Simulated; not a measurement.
# C₄H₁₁Cl₂GaSi: one molecule under many settings, part 2 of 2

Gaussian basis; the settings change from run to run.

## Step 7: r2SCANh/aug-pcseg-2

This run has atoms shaken by 0.03 Å, density fitting with def2-universal-jkfit, D3(BJ) with three-body dispersion.

The input, in.yaml:

```yaml
crystal:
  periodic: [false, false, false]
  atoms:
    - {symbol: C, position_ang: [-0.653857, -2.222441, 0.017522]}
    - {symbol: Si, position_ang: [-0.103021, -0.477498, 0.196141]}
    - {symbol: C, position_ang: [1.777413, -0.354454, 0.060160]}
    - {symbol: C, position_ang: [-0.664857, 0.244113, 1.789578]}
    - {symbol: C, position_ang: [-0.872184, 0.563793, -1.200792]}
    - {symbol: Ga, position_ang: [0.069865, 2.238141, -1.398929]}
    - {symbol: Cl, position_ang: [1.493512, 2.718799, -2.881212]}
    - {symbol: Cl, position_ang: [-0.280855, 3.914483, -0.045664]}
    - {symbol: H, position_ang: [-0.236835, -2.825394, 0.860992]}
    - {symbol: H, position_ang: [-1.688196, -2.333012, 0.017623]}
    - {symbol: H, position_ang: [-0.280740, -2.618046, -0.924848]}
    - {symbol: H, position_ang: [2.183040, 0.712329, 0.255052]}
    - {symbol: H, position_ang: [2.148290, -0.668921, -0.989316]}
    - {symbol: H, position_ang: [2.216763, -0.994465, 0.784038]}
    - {symbol: H, position_ang: [-0.212271, -0.294148, 2.606581]}
    - {symbol: H, position_ang: [-1.721342, 0.210018, 1.894309]}
    - {symbol: H, position_ang: [-0.385488, 1.301089, 1.941895]}
    - {symbol: H, position_ang: [-0.730268, 0.048205, -2.146232]}
    - {symbol: H, position_ang: [-1.934790, 0.736158, -1.009230]}
basis:
  gaussian: {orbitals: aug-pcseg-2, fitting: {mean_field: def2-universal-jkfit}}
hamiltonian: {xc: {name: r2SCANh}, dispersion: d3bjatm}
output: {forces: true}
```

On the command line:

```
> dft run in.yaml --threads 4 --pin off --events-out ev --progress --plain --max-ram 46080MiB --backend cuda --devices 0, --max-vram 37GiB
```

Output (excerpt; [...] marks lines left out):

```text
Functional definition: r2SCANh
  name "r2SCANh"
  cite "Bursch, Neugebauer, Ehlert & Grimme, J. Chem. Phys. 156, 134105 (2022) doi:10.1063/5.0086040"
  cite "Furness, Kaplan, Ning, Perdew & Sun, J. Phys. Chem. Lett. 11, 8208 (2020) doi:10.1021/acs.jpclett.0c02405"
  cite "Furness, Kaplan, Ning, Perdew & Sun, J. Phys. Chem. Lett. 11, 9248 (2020) doi:10.1021/acs.jpclett.0c03077"
  parent r2scan
[...]
1148 factors; integrals over basis functions are off by at most 1.1e0 eV
[...]
mean field -89631.54049315 eV, -3293.8983586830 hartree, gradient 1.1e-5 eV, S^2 0.000000; 0 other end points of the search recorded, 0 dependent functions left out
[...]
reference -89631.54052488 eV, -3293.8983598492 hartree; 57, 57 occupied and 589, 589 virtual orbitals, 1148 factors
Total energy: -89631.74033815 eV, -3293.9057028512 hartree
[...]
Atom 9 at    -1.688196    -2.333012     0.017623 Å, force    -1.875296    -0.128154     0.072256 eV/Å
Atom 10 at    -0.280740    -2.618046    -0.924848 Å, force     0.095705    -0.189586     0.016010 eV/Å
Atom 11 at     2.183040     0.712329     0.255052 Å, force    -0.684565    -1.634432    -0.302992 eV/Å
Atom 12 at     2.148290    -0.668921    -0.989316 Å, force    -0.536830     0.472616     1.684939 eV/Å
Atom 13 at     2.216763    -0.994465     0.784038 Å, force     0.619023    -0.607386     0.625692 eV/Å
Atom 14 at    -0.212271    -0.294148     2.606581 Å, force     0.045444    -0.293026     0.431840 eV/Å
Atom 15 at    -1.721342     0.210018     1.894309 Å, force    -1.004958    -0.194745     0.132155 eV/Å
Atom 16 at    -0.385488     1.301089     1.941895 Å, force     0.012189    -0.382748    -0.287457 eV/Å
Atom 17 at    -0.730268     0.048205    -2.146232 Å, force    -0.175700    -0.126946    -0.189324 eV/Å
Atom 18 at    -1.934790     0.736158    -1.009230 Å, force     0.137087     0.019766    -0.094043 eV/Å
Dipole moment:    -0.235791    -0.778478     0.126758 e Å
```

Wall time 3.4 s (1 × H100 (card shared with other runs) with 4 threads of AMD EPYC 7R13, shared host); peak host memory 1.3 GiB.

Largest force 2.513 eV/Å, dipole 3.95 D.

## Step 8: HF/cc-pVTZ-DK

Options: charge +1, multiplicity 2, atoms shaken by 0.08 Å.

The input, in.yaml:

```yaml
crystal:
  periodic: [false, false, false]
  atoms:
    - {symbol: C, position_ang: [-0.679861, -2.246065, -0.035867]}
    - {symbol: Si, position_ang: [-0.170430, -0.358904, 0.252436]}
    - {symbol: C, position_ang: [1.866797, -0.400766, 0.072081]}
    - {symbol: C, position_ang: [-0.849188, 0.234136, 1.780980]}
    - {symbol: C, position_ang: [-0.904092, 0.490531, -1.135741]}
    - {symbol: Ga, position_ang: [0.103279, 2.409903, -1.409318]}
    - {symbol: Cl, position_ang: [1.496886, 2.661601, -2.927900]}
    - {symbol: Cl, position_ang: [-0.218659, 3.949943, 0.001349]}
    - {symbol: H, position_ang: [-0.225905, -3.004124, 0.912972]}
    - {symbol: H, position_ang: [-1.693873, -2.286030, -0.004523]}
    - {symbol: H, position_ang: [-0.495421, -2.620101, -1.022568]}
    - {symbol: H, position_ang: [2.033400, 0.644808, 0.321842]}
    - {symbol: H, position_ang: [2.070188, -0.653722, -1.001733]}
    - {symbol: H, position_ang: [2.264272, -1.112137, 0.782885]}
    - {symbol: H, position_ang: [-0.062367, -0.188062, 2.717515]}
    - {symbol: H, position_ang: [-1.879988, 0.157617, 1.823899]}
    - {symbol: H, position_ang: [-0.369648, 1.308760, 1.965693]}
    - {symbol: H, position_ang: [-0.815070, 0.111831, -2.114013]}
    - {symbol: H, position_ang: [-2.006810, 0.649063, -0.964441]}
basis:
  gaussian: {orbitals: cc-pVTZ-DK}
total_charge: 1
magnetization: {spin_polarized: true, initial_magnetization: 1}
hamiltonian: {xc: {name: HF}}
```

The command is unchanged.

Output (excerpt; [...] marks lines left out):

```text
Functional definition: HF
  name "HF"
  cite "Fock, Z. Phys. 61, 126 (1930) doi:10.1007/BF01340294"
  parent pbe
[...]
3118 factors; their error is unknown
[...]
mean field -90106.34881309 eV, -3311.3472426043 hartree, gradient 1.2e-5 eV, S^2 0.782044; 2 other end points of the search recorded, 0 dependent functions left out
reference -90106.34881309 eV, -3311.3472426043 hartree; 57, 56 occupied and 362, 363 virtual orbitals, 3118 factors
Total energy: -90106.34881309 eV, -3311.3472426043 hartree
Relativity: scalar
```

It took 16 s on 1 × H100 (card shared with other runs) with 4 threads of AMD EPYC 7R13, shared host; peak host memory 1.1 GiB.

⟨S²⟩ 0.782.

## Step 9: wB97/6-31G*

The input, in.yaml:

```yaml
crystal:
  periodic: [false, false, false]
  atoms:
    - {symbol: C, position_ang: [-0.644778, -2.224801, 0.023538]}
    - {symbol: Si, position_ang: [-0.093739, -0.444052, 0.190916]}
    - {symbol: C, position_ang: [1.774162, -0.338533, 0.057374]}
    - {symbol: C, position_ang: [-0.657212, 0.266318, 1.826483]}
    - {symbol: C, position_ang: [-0.857694, 0.573247, -1.204732]}
    - {symbol: Ga, position_ang: [0.029238, 2.281887, -1.390712]}
    - {symbol: Cl, position_ang: [1.488574, 2.689193, -2.902797]}
    - {symbol: Cl, position_ang: [-0.268355, 3.910311, -0.029918]}
    - {symbol: H, position_ang: [-0.233687, -2.837309, 0.830823]}
    - {symbol: H, position_ang: [-1.734168, -2.305133, 0.064161]}
    - {symbol: H, position_ang: [-0.311646, -2.654034, -0.924986]}
    - {symbol: H, position_ang: [2.142307, 0.676209, 0.243047]}
    - {symbol: H, position_ang: [2.124407, -0.641610, -0.933101]}
    - {symbol: H, position_ang: [2.253413, -0.989878, 0.793297]}
    - {symbol: H, position_ang: [-0.204878, -0.275224, 2.661645]}
    - {symbol: H, position_ang: [-1.743028, 0.196108, 1.933219]}
    - {symbol: H, position_ang: [-0.382021, 1.320161, 1.922278]}
    - {symbol: H, position_ang: [-0.762985, 0.049164, -2.159630]}
    - {symbol: H, position_ang: [-1.917902, 0.747965, -1.000896]}
basis:
  gaussian: {orbitals: "6-31G*"}
hamiltonian: {xc: {name: wB97}}
output: {forces: true}
```

On the command line:

```
> dft run in.yaml --threads 4 --pin off --events-out ev --progress --plain --max-ram 46080MiB --backend cpu
```

Output (excerpt; [...] marks lines left out):

```text
Functional definition: wB97
  name "wB97"
  cite "Chai & Head-Gordon, J. Chem. Phys. 128, 084106 (2008) doi:10.1063/1.2834918"
  cite "Becke, J. Chem. Phys. 107, 8554 (1997) doi:10.1063/1.475007"
[...]
  # The coefficients of nought are those of the uniform gas.
[...]
      + integral(e_c_pw_opposite_spin*poly(b97_u_opposite, 1, cos1, cos2, cos3, cos4))
2204 factors; their error is unknown
658 factors; integrals over basis functions are off by at most 1.1e-5 eV
[...]
mean field -89627.49900953 eV, -3293.7498368993 hartree, gradient 5.6e-5 eV, S^2 0.000000; 0 other end points of the search recorded, 0 dependent functions left out
[...]
reference -89627.49899621 eV, -3293.7498364100 hartree; 57, 57 occupied and 117, 117 virtual orbitals, 2204 factors
Total energy: -89627.49899621 eV, -3293.7498364100 hartree
[...]
Atom 9 at    -1.734168    -2.305133     0.064161 Å, force    -0.147710    -0.041559     0.004248 eV/Å
Atom 10 at    -0.311646    -2.654034    -0.924986 Å, force     0.034640    -0.085090    -0.122494 eV/Å
Atom 11 at     2.142307     0.676209     0.243047 Å, force     0.080431     0.156731     0.026931 eV/Å
Atom 12 at     2.124407    -0.641610    -0.933101 Å, force     0.076228    -0.041577    -0.137822 eV/Å
Atom 13 at     2.253413    -0.989878     0.793297 Å, force     0.093377    -0.081828     0.084974 eV/Å
Atom 14 at    -0.204878    -0.275224     2.661645 Å, force     0.049146    -0.051621     0.131948 eV/Å
Atom 15 at    -1.743028     0.196108     1.933219 Å, force    -0.147899     0.004281     0.039895 eV/Å
Atom 16 at    -0.382021     1.320161     1.922278 Å, force     0.032991     0.173114     0.042905 eV/Å
Atom 17 at    -0.762985     0.049164    -2.159630 Å, force    -0.013708    -0.080555    -0.135455 eV/Å
Atom 18 at    -1.917902     0.747965    -1.000896 Å, force    -0.154689     0.018437     0.006422 eV/Å
Dipole moment:    -0.303401    -0.706732     0.146080 e Å
```

Wall time 7.5 s (4 threads of AMD EPYC 7R13, shared host).

Largest force 0.431 eV/Å, dipole 3.76 D.

## Step 10: B97/ANO-RCC-VTZP

This run has multiplicity 3, restricted open-shell orbitals, atoms shaken by 0.15 Å, the search for lower states set to full.

The input, in.yaml:

```yaml
crystal:
  periodic: [false, false, false]
  atoms:
    - {symbol: C, position_ang: [-0.691757, -2.338261, 0.073193]}
    - {symbol: Si, position_ang: [-0.159787, -0.532971, 0.307250]}
    - {symbol: C, position_ang: [1.866631, -0.310125, -0.241076]}
    - {symbol: C, position_ang: [-0.685867, 0.010128, 1.643836]}
    - {symbol: C, position_ang: [-0.510060, 0.764594, -1.148408]}
    - {symbol: Ga, position_ang: [0.121913, 2.461726, -1.151336]}
    - {symbol: Cl, position_ang: [1.452471, 2.992757, -2.930947]}
    - {symbol: Cl, position_ang: [-0.427288, 3.758527, 0.071024]}
    - {symbol: H, position_ang: [-0.172805, -2.822221, 0.749066]}
    - {symbol: H, position_ang: [-1.971288, -2.346071, 0.035055]}
    - {symbol: H, position_ang: [-0.354587, -2.619812, -1.229307]}
    - {symbol: H, position_ang: [2.192129, 0.817202, 0.212030]}
    - {symbol: H, position_ang: [2.080445, -0.756654, -1.020275]}
    - {symbol: H, position_ang: [2.427573, -0.854447, 0.634860]}
    - {symbol: H, position_ang: [-0.176309, -0.145762, 2.931005]}
    - {symbol: H, position_ang: [-1.581248, 0.438118, 1.938469]}
    - {symbol: H, position_ang: [-0.421708, 1.348937, 2.153963]}
    - {symbol: H, position_ang: [-0.955252, 0.238278, -2.032295]}
    - {symbol: H, position_ang: [-1.913648, 0.795792, -1.085197]}
basis:
  gaussian: {orbitals: ANO-RCC-VTZP}
magnetization: {spin_polarized: false, initial_magnetization: 2}
hamiltonian: {xc: {name: B97}}
scf: {lower_state_search: full}
```

On the command line:

```
> dft run in.yaml --threads 4 --pin off --events-out ev --progress --plain --max-ram 46080MiB --backend cuda --devices 0, --max-vram 37GiB
```

Output (excerpt; [...] marks lines left out):

```text
Functional definition: B97
  name "B97"
  cite "Becke, J. Chem. Phys. 107, 8554 (1997) doi:10.1063/1.475007"
[...]
      + integral(e_c_pw_opposite_spin*poly(b97_u_opposite, cos0, cos1, cos2))
3032 factors; their error is unknown
[...]
mean field -90225.44817076 eV, -3315.7240632702 hartree, gradient 3.7e-6 eV, S^2 2.000000; 22 other end points of the search recorded, 0 dependent functions left out
reference -90225.44827021 eV, -3315.7240669248 hartree; 58, 56 occupied and 361, 363 virtual orbitals, 3032 factors
Total energy: -90225.44827021 eV, -3315.7240669248 hartree
Relativity: scalar
```

It took 62 s on 1 × H100 (card shared with other runs) with 4 threads of AMD EPYC 7R13, shared host; peak host memory 1.6 GiB.

## Step 11: The runs in one table

| level | charge | multiplicity | geometry | functions | energy (eV) | time |
| --- | --- | --- | --- | --- | --- | --- |
| wPBEh/def2-SVP | 0 | 1 | shaken | 197 | -89590.368 | 4.3 s |
| rPW86-PBE/ANO-RCC-VTZP | 0 | 1 | relaxed | 419 | -90314.556 | 86 s |
| SVWN5/def2-TZVPP | 0 | 1 | shaken | 452 | -89388.044 | 2.2 s |
| wB97M-V/x2c-TZVPPall | 0 | 1 | relaxed | 452 | -90239.854 | 21 s |
| SPW92/def2-SVP | 0 | 1 | shaken | 197 | -89376.068 | 3 s |
| r2SCANh/aug-pcseg-2 | 0 | 1 | shaken | 646 | -89631.740 | 3.4 s |
| HF/cc-pVTZ-DK | 1 | 2 | shaken | 419 | -90106.349 | 16 s |
| wB97/6-31G* | 0 | 1 | relaxed | 174 | -89627.499 | 7.5 s |
| B97/ANO-RCC-VTZP | 0 | 3 | shaken | 419 | -90225.448 | 62 s |

## Step 12: What came out

The summary covers parts 1 to 2.

| quantity | value |
| --- | --- |
| runs | 9 |
| quickest | SVWN5/def2-TZVPP, 2.2 s |
| slowest | rPW86-PBE/ANO-RCC-VTZP, 86 s |
| spread of total energies, same state and geometry | 687.1 eV |
| dipole, same state and geometry | 3.36 to 3.76 D |

**Reading.** Run time spans a factor of 39, from SVWN5/def2-TZVPP to rPW86-PBE/ANO-RCC-VTZP. The jobs differ in tasks and options as well as level. The totals spread over 687 eV; they can't be compared across methods or bases. Some of these runs are scalar-relativistic and others not, which shifts the totals of all-electron atoms past neon by several eV an atom and more; core potentials, where a basis has them, take the core out of the total altogether. At the PBE0-D4/def2-TZVP geometry and in the same state, the sound runs without point charges leave forces up to 0.47 eV/Å (rPW86-PBE/ANO-RCC-VTZP), against 29.0 eV/Å where the atoms were moved. At that geometry and state the dipole changes by 12 % between the lowest and highest value.
